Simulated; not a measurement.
**CsH: energies, forces and stress near the listed structure**

Aim: see how energy, forces, stress and gap of CsH answer to random distortions, further strains and shifts, distortions that keep the symmetry, other functionals. Nothing is relaxed unless a step says so.

Computed with an electronic-structure code (DFT PBE, scalar-relativistic, plane waves, PAW, unless a step's input says otherwise).

2 further runs of the same task are left out: 1 that didn't finish, 1 set aside as unsound or not needed.

## 1. The structure to begin with

It takes space group Fm-3m (No. 225, cubic). The conventional cell has a = 6.376 Å, b = 6.376 Å, c = 6.376 Å, α = 90.00°, β = 90.00°, γ = 90.00°. Around Cs (site symmetry m-3m) lie 6 H at 3.19 Å. H (site symmetry m-3m) is surrounded by 6 Cs at 3.19 Å.

Structure file:

```
Cs H
1.0
     0.00000    3.18800    3.18800
     3.18800    0.00000    3.18800
     3.18800    3.18800    0.00000
Cs H
1 1
Cartesian
  3.1880 3.1880 0.0000
  3.1880 3.1880 3.1880
```

The structure comes from the Crystallography Open Database.

## 2. A distortion of lower symmetry

Against the listed cell: strain xx, yy, zz, yz, xz, xy = +0.0, +2.0, +2.0, -1.6, +2.0, +2.0 %; atoms moved by 0.25 Å root mean square, at most 0.25 Å.

input.yaml

```yaml
crystal:
  lattice:
    - [0.12752, 3.20017816, 3.20017816]
    - [3.25258888, 0.01358088, 3.31411728]
    - [3.25258888, 3.31411728, 0.01358088]
  atoms:
    - { symbol: Cs, position: [0.0, -0.0554506572, 0.0554506572] }
    - { symbol: H, position: [0.5, 0.5554506572, 0.4445493428] }
basis:
  ecutwfc: 420
kpoints:
  mp_grid: { grid: [8, 8, 8] }
hamiltonian:
  xc: pbe
scf:
  occupations: { method: gaussian, width: 0.02 }
output:
  forces: true
  stress: true
  eigenvalues: true
  write_density: true
  write_potential: true
  elf: true
  volumetric_format: npy
```

Started as:

```sh
dft run input.yaml --threads 1 --pin off --max-ram 1331MiB --backend cpu --events-out ev --progress --plain --runs-dir out
```

Standard output (excerpt; [...] marks lines left out):

```text
Warning: RAYON_NUM_THREADS=1 ignored (pool sized by the plan → 1); use --threads N
[...]
Pseudopotentials: kind: paw
Pseudopotential: Cs, paw, valence charge 9, recommended cutoff 420 eV (normal), Cs.paw
Pseudopotential: H, paw, valence charge 1, recommended cutoff 420 eV (normal), H.paw
Functional definition: PBE
[...]
Crystal: 2 atoms, lattice volume = 67.309 Å³
Basis set: ecut = 420 eV, 1327 PW (Γ), exchange–correlation on 64×64×64 points (8 copies of the dense FFT grid, shifted against one another)
Bands: 9, of which v1, the nominal top of the filled ones, is band 5 counted from 1 (4 counted from 0)
Symmetry: 2 space group operations
Space group: C2 (ITA 5), of the structure as read, at distance tolerance 4.1e-5 Å
k-points: 150 of 512 (time reversal used)
[...]
SCF iter   1: F=—  HF=-5686.894068 eV  |F-HF|=—  |Δ(HF+E_count)|=         —  Δρ=4.24e-4  dr2=1.24e-4  ethr=1.77e-3  ⟨swp⟩=6.5  Hψ=11592  notcnv=0
[...]
SCF iter   6: F=-5686.894640 eV  HF=-5686.894640 eV  |F-HF|=4.12e-8  |Δ(HF+E_count)|=   1.83e-7  Δρ=8.00e-6  dr2=7.13e-8  ethr=1.00e-9  ⟨swp⟩=6.3  Hψ=7660  notcnv=0
[...]
SCF converged after 6 iterations
Free energy (F): -5686.894640 eV
[...]
E sigma→0 (E₀):  -5686.894640 eV
Fermi energy:    4.185339 eV
[...]
--- Forces (eV/Å), atoms counted from 1 ---
  atom   1  Cs     0.00000000    -0.17036340     0.17036340
  atom   2  H      0.00000000     0.17037639    -0.17037639
[...]
--- Stress (GPa, compression-positive) ---
       -0.124661      -0.199012      -0.199012
       -0.199012       0.653441       0.335971
       -0.199012       0.335971       0.653441
  P = ⅓ Tr σ = 0.3941 GPa (3.941 kbar)
--- Band table (eV; the first three rows and the last of 150) ---
  k-point 0: bands = ["-18.3746", "-4.9179", "-4.8838", "-4.8473", "1.4139", "7.8935", "8.0084", "8.5608", "8.6286"]
[...]
```

Wall time 6.7 s (1 thread of an x86-64 CPU, shared host); peak memory 0.59 GiB.

Axes a, b and c in the maps are those of this run's conventional cell (a, b, c = 7.612, 4.668, 4.528 Å).

Density in a lattice plane of the grid's cell (edges 4.67 and 4.53 Å, at 0.000 of the third edge), which holds Cs and H.

Ten even steps from '0' (-0.04 e/Å³) to '9' (1.51 e/Å³):
```
312467531000000000124676
655676421000000000113577
777765311000000000012457
565543210000000000011234
333221110000000000000112
111111001111100000000011
000000011111111000000000
000000011233221000000000
000000112467521100000000
000000112599631100000000
000000112467521100000000
000000011233221000000000
000000011111111000000000
111111001111100000000011
333221110000000000000112
565543210000000000011234
777765311000000000012457
655676421000000000113577
312467531000000000124676
100367631100000000124675
```
Columns run along the first of these edges and rows up along the second, over one cell in 24 and 20 even steps from the bottom left corner. Atoms in the plane (fractional): Cs at (0.06, 0.00), H at (0.44, 0.50).

ELF in the same plane.

Ten even steps from '0' (0.00) to '9' (1.00):
```
100268887410000003688884
533578875200000002578887
877888863100000001368888
888887531012332000147888
888764211136886200014678
666431113689999620001356
332111247999999962000123
000002589999999985100000
000025899999999998410000
000037999999999999510000
000025899999999998410000
000002589999999985100000
332111247999999962000123
666431113689999620001356
888764211136886200014678
888887531012332000147888
877888863100000001368888
533578875200000002578887
100268887410000003688884
000058887510000013688873
```
Columns run along the first of these edges and rows up along the second, over one cell in 24 and 20 even steps from the bottom left corner. Atoms in the plane (fractional): Cs at (0.06, 0.00), H at (0.44, 0.50).

Both are smooth fields of the valence electrons: close to the nuclei they are not physical.

Outside the cores ELF peaks at 1.00 at H.

Sizes of the forces (eV/Å): Cs1 0.24, H2 0.24.

## 3. Another functional, on a distorted cell: r2SCAN

The change: strain xx, yy, zz, yz, xz, xy = +4.3, +4.3, +4.3, +0.0, +0.0, +0.0 %.

input.yaml

```yaml
crystal:
  lattice:
    - [0.0, 3.32616792, 3.32616792]
    - [3.32616792, 0.0, 3.32616792]
    - [3.32616792, 3.32616792, 0.0]
  atoms:
    - { symbol: Cs, position: [0.0, 0.0, 0.0] }
    - { symbol: H, position: [0.5, 0.5, 0.5] }
basis:
  ecutwfc: 500
kpoints:
  mp_grid: { grid: [8, 8, 8] }
hamiltonian:
  xc: r2scan
scf:
  occupations: { method: gaussian, width: 0.02 }
output:
  forces: true
  stress: true
  eigenvalues: true
  populations: true
```

Started as:

```sh
dft run input.yaml --threads 1 --pin off --max-ram 1331MiB --backend cpu --events-out ev --progress --plain --runs-dir out
```

Standard output (excerpt; [...] marks lines left out):

```text
Warning: RAYON_NUM_THREADS=1 ignored (pool sized by the plan → 1); use --threads N
[...]
[... 1 set-up line as earlier in the session ...]
Pseudopotential: Cs, paw, valence charge 9, recommended cutoff 500 eV (meta_gga), Cs.paw
Pseudopotential: H, paw, valence charge 1, recommended cutoff 500 eV (meta_gga), H.paw
Functional definition: r2SCAN
[...]
Crystal: 2 atoms, lattice volume = 73.597 Å³
Basis set: ecut = 500 eV, 1893 PW (Γ), exchange–correlation on 144×144×144 points (64 copies of the dense FFT grid, shifted against one another)
Bands: 9, of which v1, the nominal top of the filled ones, is band 5 counted from 1 (4 counted from 0)
Symmetry: 48 space group operations
Space group: Fm-3m (ITA 225), of the structure as read, at distance tolerance 4.2e-5 Å
k-points: 29 of 512
[...]
SCF iter   1: F=—  HF=-5702.359920 eV  |F-HF|=—  |Δ(HF+E_count)|=         —  Δρ=2.85e-3  dr2=7.44e-3  dr2_τ=4.90e-4  ethr=1.77e-3  ⟨swp⟩=6.7  Hψ=2272  notcnv=0
[...]
SCF iter   6: F=-5702.361976 eV  HF=-5702.361976 eV  |F-HF|=1.35e-10  |Δ(HF+E_count)|=   3.93e-8  Δρ=1.01e-6  dr2=6.55e-10  dr2_τ=4.84e-11  ethr=1.24e-10  ⟨swp⟩=2.9  Hψ=997  notcnv=0
[...]
SCF converged after 6 iterations
Free energy (F): -5702.361976 eV
[...]
E sigma→0 (E₀):  -5702.361976 eV
Fermi energy:    3.530487 eV
[...]
--- Forces (eV/Å), atoms counted from 1 ---
  atom   1  Cs    -0.00000000     0.00000000    -0.00000000
  atom   2  H      0.00000000    -0.00000000    -0.00000000
[...]
--- Stress (GPa, compression-positive) ---
       -0.956132       0.000000      -0.000000
        0.000000      -0.956132      -0.000000
        0.000000      -0.000000      -0.956132
  P = ⅓ Tr σ = -0.9561 GPa (-9.561 kbar)
--- Band table (eV; the first three rows and the last of 29) ---
  k-point 0: bands = ["-19.9176", "-6.1255", "-6.1255", "-6.1255", "0.7414", "7.8148", "7.8148", "7.8148", "8.0178"]
[...]
--- Löwdin populations: 2 sites ---
  site symbol       q [e]
     0     Cs      8.3068
     1      H      1.6283
  spilling = 0.006488 (of n_electrons = 10.000000)
```

Run time: 2.4 s. Hardware: 1 thread of an x86-64 CPU, shared host; peak memory 0.68 GiB.

By site:

```
atom  Löwdin electrons
 Cs1              8.31
  H2              1.63
```

## 4. A change within the space group

What differs from the listed cell: strain xx, yy, zz, yz, xz, xy = -2.4, -2.4, -2.4, +0.0, +0.0, +0.0 %.

input.yaml

```yaml
crystal:
  lattice:
    - [0.0, 3.1105316, 3.1105316]
    - [3.1105316, 0.0, 3.1105316]
    - [3.1105316, 3.1105316, 0.0]
  atoms:
    - { symbol: Cs, position: [0.0, 0.0, 0.0] }
    - { symbol: H, position: [0.5, 0.5, 0.5] }
basis:
  ecutwfc: 420
kpoints:
  mp_grid: { grid: [8, 8, 8] }
hamiltonian:
  xc: pbe
scf:
  occupations: { method: gaussian, width: 0.02 }
output:
  forces: true
  stress: true
  eigenvalues: true
```

Started as:

```sh
dft run input.yaml --threads 1 --pin off --max-ram 1331MiB --backend cpu --events-out ev --progress --plain --runs-dir out
```

Standard output (excerpt; [...] marks lines left out):

```text
Warning: RAYON_NUM_THREADS=1 ignored (pool sized by the plan → 1); use --threads N
[...]
[... 4 set-up lines as earlier in the session ...]
[...]
Crystal: 2 atoms, lattice volume = 60.191 Å³
Basis set: ecut = 420 eV, 1243 PW (Γ), exchange–correlation on 60×60×60 points (8 copies of the dense FFT grid, shifted against one another)
Bands: 9, of which v1, the nominal top of the filled ones, is band 5 counted from 1 (4 counted from 0)
[... 1 set-up line as earlier in the session ...]
Space group: Fm-3m (ITA 225), of the structure as read, at distance tolerance 3.9e-5 Å
k-points: 29 of 512
[...]
SCF iter   1: F=—  HF=-5686.936651 eV  |F-HF|=—  |Δ(HF+E_count)|=         —  Δρ=3.92e-4  dr2=1.38e-4  ethr=1.77e-3  ⟨swp⟩=6.6  Hψ=2220  notcnv=0
[...]
SCF iter   6: F=-5686.936924 eV  HF=-5686.936924 eV  |F-HF|=1.26e-9  |Δ(HF+E_count)|=   1.49e-9  Δρ=1.94e-6  dr2=2.92e-9  ethr=8.82e-11  ⟨swp⟩=2.1  Hψ=829  notcnv=0
[...]
SCF converged after 6 iterations
Free energy (F): -5686.936924 eV
[...]
E sigma→0 (E₀):  -5686.936924 eV
Fermi energy:    5.007806 eV
[...]
--- Forces (eV/Å), atoms counted from 1 ---
  atom   1  Cs    -0.00000000     0.00000000     0.00000000
  atom   2  H      0.00000000    -0.00000000     0.00000000
[...]
--- Stress (GPa, compression-positive) ---
        1.110400      -0.000000      -0.000000
        0.000000       1.110400      -0.000000
        0.000000      -0.000000       1.110400
  P = ⅓ Tr σ = 1.1104 GPa (11.104 kbar)
--- Band table (eV; the first three rows and the last of 29) ---
  k-point 0: bands = ["-17.5575", "-3.9410", "-3.9410", "-3.9410", "2.0433", "9.1220", "9.1220", "9.1220", "10.0527"]
[...]
```

It took 0.71 s on 1 thread of an x86-64 CPU, shared host; peak memory 0.48 GiB.

## 5. Variant: xc_grid 3

input.yaml, as its differences from that of step 4:

```diff
@@ -10,2 +10,3 @@
   ecutwfc: 420
+  xc_grid: 3
 kpoints:
@@ -18,3 +19,3 @@
   forces: true
+  eigenvalues: true
   stress: true
-  eigenvalues: true
```

Started as:

```sh
dft run input.yaml --threads 1 --pin off --max-ram 1331MiB --backend cpu --events-out ev --progress --plain --runs-dir out
```

Standard output (excerpt; [...] marks lines left out):

```text
Warning: RAYON_NUM_THREADS=1 ignored (pool sized by the plan → 1); use --threads N
[...]
[... 4 set-up lines as earlier in the session ...]
[...]
Crystal: 2 atoms, lattice volume = 60.191 Å³
Basis set: ecut = 420 eV, 1243 PW (Γ), exchange–correlation on 90×90×90 points (27 copies of the dense FFT grid, shifted against one another)
Bands: 9, of which v1, the nominal top of the filled ones, is band 5 counted from 1 (4 counted from 0)
[... 2 set-up lines as earlier in the session ...]
k-points: 29 of 512
[...]
SCF iter   1: F=—  HF=-5686.936651 eV  |F-HF|=—  |Δ(HF+E_count)|=         —  Δρ=3.92e-4  dr2=1.38e-4  ethr=1.77e-3  ⟨swp⟩=6.6  Hψ=2220  notcnv=0
[...]
SCF iter   6: F=-5686.936924 eV  HF=-5686.936924 eV  |F-HF|=1.27e-9  |Δ(HF+E_count)|=   1.61e-9  Δρ=1.95e-6  dr2=2.96e-9  ethr=8.69e-11  ⟨swp⟩=2.1  Hψ=829  notcnv=0
[...]
SCF converged after 6 iterations
Free energy (F): -5686.936924 eV
[...]
E sigma→0 (E₀):  -5686.936924 eV
Fermi energy:    5.007806 eV
[...]
--- Forces (eV/Å), atoms counted from 1 ---
  atom   1  Cs    -0.00000000    -0.00000000     0.00000000
  atom   2  H      0.00000000    -0.00000000    -0.00000000
[...]
--- Stress (GPa, compression-positive) ---
        1.110401      -0.000000      -0.000000
       -0.000000       1.110401      -0.000000
        0.000000      -0.000000       1.110401
  P = ⅓ Tr σ = 1.1104 GPa (11.104 kbar)
--- Band table (eV; the first three rows and the last of 29) ---
  k-point 0: bands = ["-17.5575", "-3.9410", "-3.9410", "-3.9410", "2.0433", "9.1220", "9.1220", "9.1220", "10.0527"]
[...]
```

It took 0.75 s on 1 thread of an x86-64 CPU, shared host; peak memory 0.5 GiB.

```
    run     ending  energy change  pressure (GPa)  gap (eV)  force (eV/Å)  cycles    time
 step 4  converged              0             1.1      2.24          0.00       6  0.71 s
variant  converged   0.0 meV/atom             1.1      2.24          0.00       6  0.75 s
```

Changing the numerical grids hardly moves the energy: 0.0 meV/atom.

## 6. A random distortion, cell strained

The change: strain xx, yy, zz, yz, xz, xy = -0.3, -0.8, +0.0, +0.4, +2.0, +0.3 %; atoms moved by 0.10 Å root mean square, at most 0.10 Å.

input.yaml

```yaml
crystal:
  lattice:
    - [0.07294144, 3.17489732, 3.19960432]
    - [3.24232352, 0.02161464, 3.25093112]
    - [3.18774496, 3.17164556, 0.0761932]
  atoms:
    - { symbol: Cs, position: [-0.0039366374, -0.0194416562, 0.0242816813] }
    - { symbol: H, position: [0.5039366374, 0.5194416562, 0.4757183187] }
basis:
  ecutwfc: 420
kpoints:
  mp_grid: { grid: [8, 8, 8] }
hamiltonian:
  xc: pbe
scf:
  occupations: { method: gaussian, width: 0.02 }
output:
  forces: true
  stress: true
  eigenvalues: true
```

Started as:

```sh
dft run input.yaml --threads 1 --pin off --max-ram 1331MiB --backend cpu --events-out ev --progress --plain --runs-dir out
```

Standard output (excerpt; [...] marks lines left out):

```text
Warning: RAYON_NUM_THREADS=1 ignored (pool sized by the plan → 1); use --threads N
[...]
[... 4 set-up lines as earlier in the session ...]
[...]
Crystal: 2 atoms, lattice volume = 64.048 Å³
Basis set: ecut = 420 eV, 1263 PW (Γ), exchange–correlation on 64×64×64 points (8 copies of the dense FFT grid, shifted against one another)
Bands: 9, of which v1, the nominal top of the filled ones, is band 5 counted from 1 (4 counted from 0)
Symmetry: 1 space group operations
Space group: P1 (ITA 1), of the structure as read, at distance tolerance 4.0e-5 Å
k-points: 260 of 512 (time reversal used)
[...]
SCF iter   1: F=—  HF=-5686.941728 eV  |F-HF|=—  |Δ(HF+E_count)|=         —  Δρ=4.29e-4  dr2=1.66e-4  ethr=1.77e-3  ⟨swp⟩=6.7  Hψ=20036  notcnv=0
[...]
SCF iter   6: F=-5686.942091 eV  HF=-5686.942091 eV  |F-HF|=1.11e-8  |Δ(HF+E_count)|=   4.14e-8  Δρ=5.14e-6  dr2=2.32e-8  ethr=1.00e-9  ⟨swp⟩=4.2  Hψ=7809  notcnv=0
[...]
SCF converged after 6 iterations
Free energy (F): -5686.942091 eV
[...]
E sigma→0 (E₀):  -5686.942091 eV
Fermi energy:    4.530884 eV
[...]
--- Forces (eV/Å), atoms counted from 1 ---
  atom   1  Cs    -0.01228331    -0.07360886     0.07514648
  atom   2  H      0.01228269     0.07360678    -0.07514424
[...]
--- Stress (GPa, compression-positive) ---
        0.322361      -0.048511      -0.214336
       -0.048511       0.580107      -0.005134
       -0.214336      -0.005134       0.476370
  P = ⅓ Tr σ = 0.4596 GPa (4.596 kbar)
--- Band table (eV; the first three rows and the last of 260) ---
  k-point 0: bands = ["-18.0378", "-4.5060", "-4.4906", "-4.4803", "1.6669", "8.4091", "8.5941", "8.7769", "9.3063"]
[...]
```

Run time: 7.1 s. Hardware: 1 thread of an x86-64 CPU, shared host; peak memory 0.68 GiB.

## 7. Results

```
step                                             case  energy (meV/atom)  pressure (GPa)  largest force (eV/Å)  gap on the mesh (eV)
   2                   a distortion of lower symmetry               +0.0             0.4                  0.24                  2.36
   3  another functional, on a distorted cell: r2SCAN                n/a            -1.0                  0.00                  2.79
   4                  a change within the space group              -21.1             1.1                  0.00                  2.24
   6               a random distortion, cell strained              -23.7             0.5                  0.11                  2.30
```

Energies are counted from step 2, with the smearing taken to zero. Other atoms or functionals have another zero of energy (n/a). 

Among the distorted cells of the listed formula and level the largest force, 0.24 eV/Å, comes in step 2, shared by 2 atoms. Among the distorted cells of the listed formula and level the gap runs from 2.24 eV to 2.36 eV.

The gaps are Kohn-Sham values of a semilocal functional, not quasiparticle or optical gaps. Such gaps usually fall short of the measured ones.
